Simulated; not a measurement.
# Mg (P6/mmm): cell relaxations under several functionals from a Python script

Wanted for Mg (P6/mmm): cell relaxations under several functionals.

Program: an electronic-structure code, driven from Python. The levels of theory stand in the script. These are calculated values, not measurements.

**1. Starting point**

Symmetry: P6/mmm, No. 191, hexagonal system. Conventional cell: a = 3.050 Å, b = 3.050 Å, c = 3.045 Å, α = 90.00°, β = 90.00°, γ = 120.00°. Around Mg (site symmetry 6/mmm) lie 8 Mg at 3.04 to 3.05 Å.

No structure file is read: the coordinates are typed or built in the script.

**2. The code**

Contents of lattice_mg.py:

```python
import warnings

import dft as az
import numpy as np

def edges_and_angles(cell):
    cell = np.asarray(cell)
    a, b, c = np.linalg.norm(cell, axis=1)
    cosines = cell[1] @ cell[2] / (b * c), cell[0] @ cell[2] / (a * c), cell[0] @ cell[1] / (a * b)
    return (a, b, c, *np.degrees(np.arccos(cosines)))


def main() -> None:
    warnings.simplefilter("ignore", az.DeckWarning)

    system = (
        az.Lattice.of((3.0503, 0.0, 0.0), (-1.52515, 2.641637, 0.0), (0.0, 0.0, 3.044838))
        .atom("Mg", (0.0, 0.0, 0.0))
    )

    model = system.calculation()
    model = model.mixing("broyden")
    model = model.basis(47 * az.Ry, density_ratio=6)
    model = model.kpoints(mesh=(7, 7, 6), center="monkhorst-pack").occupations("gaussian")
    model = model.relax(cell=True, force_tolerance=0.01)

    levels = [("pbesol", "d3bj"), ("pbesol", "none"), ("lda", "none")]
    print("level            a       b       c    alpha   beta  gamma  V/atom  steps")
    for name, dispersion in levels:
        seen = []
        run = model.functional(name, dispersion=dispersion).session().plan()
        outcome = run.execute(on_event=lambda e: seen.append(e) if e["event"] == "relax_step" else None)
        cell = outcome.lattice.cell_ang
        label = name if dispersion == "none" else f"{name}+{dispersion}"
        print("{:13s} {:7.4f} {:7.4f} {:7.4f} {:6.2f} {:6.2f} {:6.2f}".format(label, *edges_and_angles(cell)), f"{abs(np.linalg.det(cell)) / len(outcome.lattice.sites):7.3f} {len(seen):5d}")


if __name__ == "__main__":
    main()
```

**3. Launch**

Command:

```bash
python lattice_mg.py
```

Standard output:

```text
level            a       b       c    alpha   beta  gamma  V/atom  steps
pbesol+d3bj    3.0189  3.0189  2.9805  90.00  90.00 120.00  23.524     5
pbesol         3.0696  3.0696  3.0488  90.00  90.00 120.00  24.879     4
lda            3.0291  3.0291  3.0119  90.00  90.00 120.00  23.934     4
```

It took 7.8 s on 1 thread of Arm Neoverse V1, shared host; peak memory 0.35 GiB.

**4. Run by run**

From the records of these 3 runs:

```csv
run,functional,dispersion,energy (eV/atom),final volume (Å³/atom),pressure (GPa),SCF cycles in all,CPU time (s)
1,pbesol,d3bj,-1912.0604,23.52,0.00,18,2.8
2,pbesol,none,-1911.8129,24.88,0.01,14,2.2
3,lda,none,-1901.3666,23.93,0.01,16,2.1
```

Energies are free energies F = E - TS of the smeared occupations. Totals hang on functional and potentials, so only runs at one level compare.

**5. Path of the relaxation of run 1**

Relaxation path:

```csv
step,E - E(step 1) (eV/cell),largest force component (eV/Å),pressure (GPa),volume (Å³)
1,0.0000,0.0000,-1.15,24.53
2,-0.0036,0.0000,-0.42,23.87
3,-0.0041,0.0000,0.03,23.50
4,-0.0041,0.0000,0.00,23.52
5,-0.0041,0.0000,0.00,23.52
```

Step 1 is the start. Step 5 repeats the geometry before it on a plane-wave basis chosen anew for that cell, so its energy need not be comparable with the rows above.

|  | before | after | change |
| --- | --- | --- | --- |
| a (Å) | 3.050 | 3.019 | -1.0 % |
| b (Å) | 3.050 | 3.019 | -1.0 % |
| c (Å) | 3.045 | 2.980 | -2.1 % |
| volume (Å³/atom) | 24.53 | 23.52 | -4.1 % |
| shortest distance (Å) | 3.045 | 2.980 | -2.1 % |
| space group (0.01 Å) | P6/mmm | P6/mmm | same |

The run keeps the 24 symmetry operations of the start, so it could not have lowered the symmetry.

**6. Path of the relaxation of run 3**

Relaxation path:

| step | energy from step 1 (eV/cell) | largest force component (eV/Å) | pressure (GPa) | volume (Å³) |
| --- | --- | --- | --- | --- |
| 1 | 0.0000 | 0.0000 | -0.69 | 24.53 |
| 2 | -0.0011 | 0.0000 | -0.23 | 24.14 |
| 3 | -0.0013 | 0.0000 | 0.01 | 23.93 |
| 4 | -0.0013 | 0.0000 | 0.01 | 23.93 |

Step 1 is the start. Step 4 repeats the geometry before it on a plane-wave basis chosen anew for that cell, so its energy need not be comparable with the rows above.

|  | before | after | change |
| --- | --- | --- | --- |
| a (Å) | 3.050 | 3.029 | -0.7 % |
| b (Å) | 3.050 | 3.029 | -0.7 % |
| c (Å) | 3.045 | 3.012 | -1.1 % |
| volume (Å³/atom) | 24.53 | 23.93 | -2.4 % |
| shortest distance (Å) | 3.045 | 3.012 | -1.1 % |
| space group (0.01 Å) | P6/mmm | P6/mmm | same |

Forces and stress were held to the start's 24 operations: a distortion of lower symmetry was not tested.

**7. Results**

| quantity | value |
| --- | --- |
| runs compared | 3 |
| relaxed volume | 23.52 (pbesol d3bj) to 24.88 Å³/atom (pbesol) |

From smallest to largest: PBEsol+D3BJ (23.52 Å³ an atom, -4.1 % against the start), LDA (23.93 Å³ an atom, -2.4 % against the start) and PBEsol (24.88 Å³ an atom, +1.4 % against the start). The spread is 5.8 % in volume. In run 1, over 3 moves the cell shrank by 4.1 % in volume, and the space group stayed P6/mmm. In run 3, over 2 moves the cell shrank by 2.4 % in volume, and the space group stayed P6/mmm. Notes:
- The mesh is modest for a metal, so energies can be off by several to tens of meV an atom and pressures by half a GPa or more; differences at equal mesh fare better.
- This isn't the structure that Mg takes at ambient conditions.
